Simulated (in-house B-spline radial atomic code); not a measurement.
# Tm⁵⁸⁺: excited configurations

Wanted: excitation energies of Tm⁵⁸⁺ as differences of total energies (ΔSCF).

Method: Dirac-Hartree-Fock, average of configuration, Fermi nucleus, basis-set limit. Code: in-house B-spline radial atomic code version 1.

## Step 1: Starting point

```
element       : thulium (Z = 69)
charge        : +58
electrons     : 11
configuration : [Ne] 3s1
Hamiltonian   : Dirac-Coulomb
nucleus       : Fermi, rms radius 5.226 fm
```

Outer shells as boxes (Hund's rule):

[Ne] 3s1
```
[Ne] core
3s [↑ ]
```

The boxes draw the filling by Hund's rule, which heavy ions in jj coupling don't follow; these runs average over all states of the configuration.

Input settings:

```ini
Z = 69
electrons = 11.0
configuration = [Ne] 3s1
hamiltonian = dirac
method = hf
spin_polarised = False
nucleus = fermi
rms_radius = 5.2256
mass_number = 169
atomic_mass = 168.934218956
speed_of_light = 137.035999084
```

This reference run was done before. Its total energy is -9708.907449 hartree, and its levels are (the highest eight at most):

```csv
orbital,occupation,energy (eV),<r> (bohr)
1s1/2,2,-64515.9,0.01999
2s1/2,2,-14673.1,0.08283
2p1/2,2,-14232.5,0.06889
2p3/2,4,-13214.7,0.07588
3s1/2,1,-6031.88,0.1992
```

## Step 2: Run with [Ne] 7s1

Changes to the settings of step 1:

```diff
@@ -2,3 +2,3 @@
 electrons = 11.0
-configuration = [Ne] 3s1
+configuration = [Ne] 7s1
 hamiltonian = dirac
```

Main fields of the result record, rounded:

```text
status: converged
iterations: 7
energy [hartree]: {"total": -9524.96987465, "kinetic": 10801.9982329, "nuclear": -20958.3088006, "coulomb": 756.148573208, "exact_exchange": -124.80788019}
breit [hartree]: {"gaunt": 11.31064, "retardation": -0.9833446, "frequency_dependence": -0.1917425}
qed [hartree]: {"self_energy": 10.32176, "uehling": -1.816819, "wichmann_kroll": 0.06475676}
recoil [hartree]: 0.02342509
total_with_corrections [hartree]: -9506.24119686
orbitals [hartree, bohr; first row names the columns]:
  - ["name", "occ", "eps", "<r>"]
  - ["1s1/2", 2.0, -2376.2891, 0.019989]
  - ["2s1/2", 2.0, -543.56477, 0.082776]
  - ["2p1/2", 2.0, -527.69218, 0.068823]
  - ["2p3/2", 4.0, -490.20279, 0.075798]
  - ["7s1/2", 1.0, -37.725998, 1.172]
sum_r [bohr^k]: {"-1": 303.7618, "1": 1.818398, "2": 1.590675}
energy_minus_base [hartree]: 183.937574
energy_minus_base_with_corrections [hartree]: 183.639255
```

Wall time 0.25 s (1 thread, shared host).

energy_minus_base is the energy less that of the reference run.

Radial density 4πr²n(r) and radial functions P(r) = rR(r):

```csv
r (bohr),4πr²n,2p3/2,7s1/2
0.00181,13.95,0.0277,0.1216
0.00271,24.76,0.0586,0.1602
0.00408,41.57,0.1235,0.2033
0.00612,63.30,0.2526,0.2407
0.00919,84.20,0.5000,0.2530
0.0138,92.77,0.9402,0.2070
0.0207,83.56,1.6358,0.0667
0.0311,75.87,2.5468,-0.1676
0.0468,93.21,3.3541,-0.3720
0.0703,97.87,3.4383,-0.2643
0.106,49.07,2.4234,0.2670
0.158,8.290,1.0075,0.4528
0.238,0.4067,0.1790,-0.4191
0.357,0.02046,0.0094,-0.1357
0.537,0.3387,0.0001,0.5815
0.806,0.7698,0.0000,-0.8773
1.21,1.391,0.0000,1.1794
1.82,0.1463,0.0000,0.3824
2.73,1.799e-05,0.0000,0.0042
4.10,1.901e-09,0.0000,0.0000
```

Clear maxima of the radial density (full grid of the record): 0.014, 0.057, 0.44, 0.81, 1.2 bohr.

X-ray form factor of the spherical density:

```csv
sinθ/λ (1/Å),f (electrons)
0,11.000
0.1,10.888
0.2,10.603
0.3,10.272
0.4,10.014
0.6,9.845
0.8,9.810
1,9.628
1.4,9.237
1.8,8.772
2.5,7.805
4,5.540
6,3.226
```

## Step 3: Run with [Ne] 7d1

Changes to the settings of step 2:

```diff
@@ -2,3 +2,3 @@
 electrons = 11.0
-configuration = [Ne] 7s1
+configuration = [Ne] 7d1
 hamiltonian = dirac
```

Main fields:

```text
status: converged
iterations: 7
energy [hartree]: {"total": -9523.31913531, "kinetic": 10798.2806924, "nuclear": -20953.2517541, "coulomb": 756.454288498, "exact_exchange": -124.802362165}
breit [hartree]: {"gaunt": 11.3049, "retardation": -0.9834647, "frequency_dependence": -0.1918845}
qed [hartree]: {"self_energy": 10.30962, "uehling": -1.814792, "wichmann_kroll": 0.06468637}
recoil [hartree]: 0.02340315
total_with_corrections [hartree]: -9504.60667082
orbitals [hartree, bohr; first row names the columns]:
  - ["name", "occ", "eps", "<r>"]
  - ["1s1/2", 2.0, -2376.2808, 0.019989]
  - ["2s1/2", 2.0, -543.52158, 0.082778]
  - ["2p1/2", 2.0, -527.65826, 0.068823]
  - ["2p3/2", 4.0, -490.16765, 0.075798]
  - ["7d3/2", 0.4, -36.187834, 1.1707]
  - ["7d5/2", 0.6, -36.000215, 1.1772]
sum_r [bohr^k]: {"-1": 303.6885, "1": 1.821015, "2": 1.609071}
energy_minus_base [hartree]: 185.588314
energy_minus_base_with_corrections [hartree]: 185.273781
```

Run time: 0.36 s. Hardware: 1 thread, shared host.

## Step 4: Run with [He] 2s1 2p6 3s1 7p1

Changes to the settings of step 3:

```diff
@@ -2,3 +2,3 @@
 electrons = 11.0
-configuration = [Ne] 7d1
+configuration = [He] 2s1 2p6 3s1 7p1
 hamiltonian = dirac
```

Main fields:

```text
status: converged
iterations: 13
energy [hartree]: {"total": -9206.95504839, "kinetic": 10411.7415705, "nuclear": -20202.803098, "coulomb": 691.19011632, "exact_exchange": -107.083637242}
breit [hartree]: {"gaunt": 10.75398, "retardation": -0.95739, "frequency_dependence": -0.1985503}
qed [hartree]: {"self_energy": 9.859351, "uehling": -1.738484, "wichmann_kroll": 0.06202105}
recoil [hartree]: 0.022239
total_with_corrections [hartree]: -9189.15188357
orbitals [hartree, bohr; first row names the columns]:
  - ["name", "occ", "eps", "<r>"]
  - ["1s1/2", 2.0, -2383.8866, 0.019991]
  - ["2s1/2", 1.0, -518.40127, 0.077877]
  - ["2p1/2", 2.0, -532.37861, 0.068519]
  - ["2p3/2", 4.0, -494.51014, 0.075465]
  - ["3s1/2", 1.0, -256.94924, 0.20197]
  - ["7p1/2", 0.33333, -37.417103, 1.1649]
  - ["7p3/2", 0.66667, -36.681953, 1.1886]
sum_r [bohr^k]: {"-1": 292.8117, "1": 1.93946, "2": 1.653648}
energy_minus_base [hartree]: 501.952401
energy_minus_base_with_corrections [hartree]: 500.728568
```

Wall time 0.49 s (1 thread, shared host).

## Step 5: Configuration [He] 2s1 2p6 3s1 4d1

Changes to the settings of step 4:

```diff
@@ -2,3 +2,3 @@
 electrons = 11.0
-configuration = [He] 2s1 2p6 3s1 7p1
+configuration = [He] 2s1 2p6 3s1 4d1
 hamiltonian = dirac
```

Main fields:

```text
status: converged
iterations: 13
energy [hartree]: {"total": -9281.88670132, "kinetic": 10487.3920418, "nuclear": -20377.8351935, "coulomb": 716.018859258, "exact_exchange": -107.462408914}
breit [hartree]: {"gaunt": 10.78055, "retardation": -0.9649153, "frequency_dependence": -0.1980092}
qed [hartree]: {"self_energy": 9.858026, "uehling": -1.738248, "wichmann_kroll": 0.06201204}
recoil [hartree]: 0.02236785
total_with_corrections [hartree]: -9264.06491963
orbitals [hartree, bohr; first row names the columns]:
  - ["name", "occ", "eps", "<r>"]
  - ["1s1/2", 2.0, -2381.3217, 0.019991]
  - ["2s1/2", 1.0, -516.09118, 0.07792]
  - ["2p1/2", 2.0, -529.88884, 0.068542]
  - ["2p3/2", 4.0, -492.04077, 0.075493]
  - ["3s1/2", 1.0, -254.79498, 0.20225]
  - ["4d3/2", 0.4, -112.47298, 0.34154]
  - ["4d5/2", 0.6, -111.4513, 0.34545]
sum_r [bohr^k]: {"-1": 295.3484, "1": 1.103093, "2": 0.2285298}
energy_minus_base [hartree]: 427.020748
energy_minus_base_with_corrections [hartree]: 425.815532
```

It took 0.63 s on 1 thread, shared host.

## Step 6: [He] 2s2 2p5 3s1 7g1

Changes to the settings of step 5:

```diff
@@ -2,3 +2,3 @@
 electrons = 11.0
-configuration = [He] 2s1 2p6 3s1 4d1
+configuration = [He] 2s2 2p5 3s1 7g1
 hamiltonian = dirac
```

Main fields:

```text
status: converged
iterations: 7
energy [hartree]: {"total": -9246.60769772, "kinetic": 10515.7948106, "nuclear": -20336.7308683, "coulomb": 683.106091098, "exact_exchange": -108.777731145}
breit [hartree]: {"gaunt": 10.46483, "retardation": -0.8739971, "frequency_dependence": -0.1583717}
qed [hartree]: {"self_energy": 10.44811, "uehling": -1.843779, "wichmann_kroll": 0.06566595}
recoil [hartree]: 0.02364009
total_with_corrections [hartree]: -9228.48160333
orbitals [hartree, bohr; first row names the columns]:
  - ["name", "occ", "eps", "<r>"]
  - ["1s1/2", 2.0, -2385.5184, 0.019977]
  - ["2s1/2", 2.0, -548.22685, 0.082443]
  - ["2p1/2", 1.6667, -533.80833, 0.068449]
  - ["2p3/2", 3.3333, -495.95853, 0.075363]
  - ["3s1/2", 1.0, -226.26241, 0.19737]
  - ["7g7/2", 0.44444, -35.677436, 1.0697]
  - ["7g9/2", 0.55556, -35.629393, 1.0715]
sum_r [bohr^k]: {"-1": 294.7538, "1": 1.838191, "2": 1.390769}
energy_minus_base [hartree]: 462.299751
energy_minus_base_with_corrections [hartree]: 461.398848
```

Wall time 0.45 s (1 thread, shared host).

## Step 7: The excitation energies

| net move | configuration | energy above the reference (eV) | with Breit, QED, recoil (eV) | largest <r> (bohr) |
| --- | --- | --- | --- | --- |
| 3s → 7s | [Ne] 7s1 | 5005.20 | 4997.08 | 1.17 |
| 3s → 7d | [Ne] 7d1 | 5050.12 | 5041.56 | 1.18 |
| 2s → 4d | [He] 2s1 2p6 3s1 4d1 | 11619.8 | 11587.0 | 0.345 |
| 2p → 7g | [He] 2s2 2p5 3s1 7g1 | 12579.8 | 12555.3 | 1.07 |
| 2s → 7p | [He] 2s1 2p6 3s1 7p1 | 13658.8 | 13625.5 | 1.19 |

Quantum defects of the promoted electron, δ = n − ζ/√(−2ε) with ζ = 59 and ε its orbital energy in hartree:

| promotion | δ |
| --- | --- |
| 3s → 7s | 0.208 |
| 3s → 7d | 0.054 |
| 2s → 4d | 0.055 |
| 2p → 7g | 0.013 |
| 2s → 7p | 0.135 |

The lowest of them is 3s → 7s at 5005.20 eV and the highest 2s → 7p at 13658.8 eV. Koopmans' estimate of the ionisation threshold is 6031.88 eV; 3 configurations exceed it by over 2 % and could autoionise. Of those tabulated, the defect is largest for 7s (0.21) and least for 7g (0.01); at this charge much of the defect is relativistic. Two partly filled shells share a symmetry and can mix in the average, which may lower the energy, for: 2s → 4d; 2s → 7p. These are averages over configurations, without correlation, not spectroscopic levels.
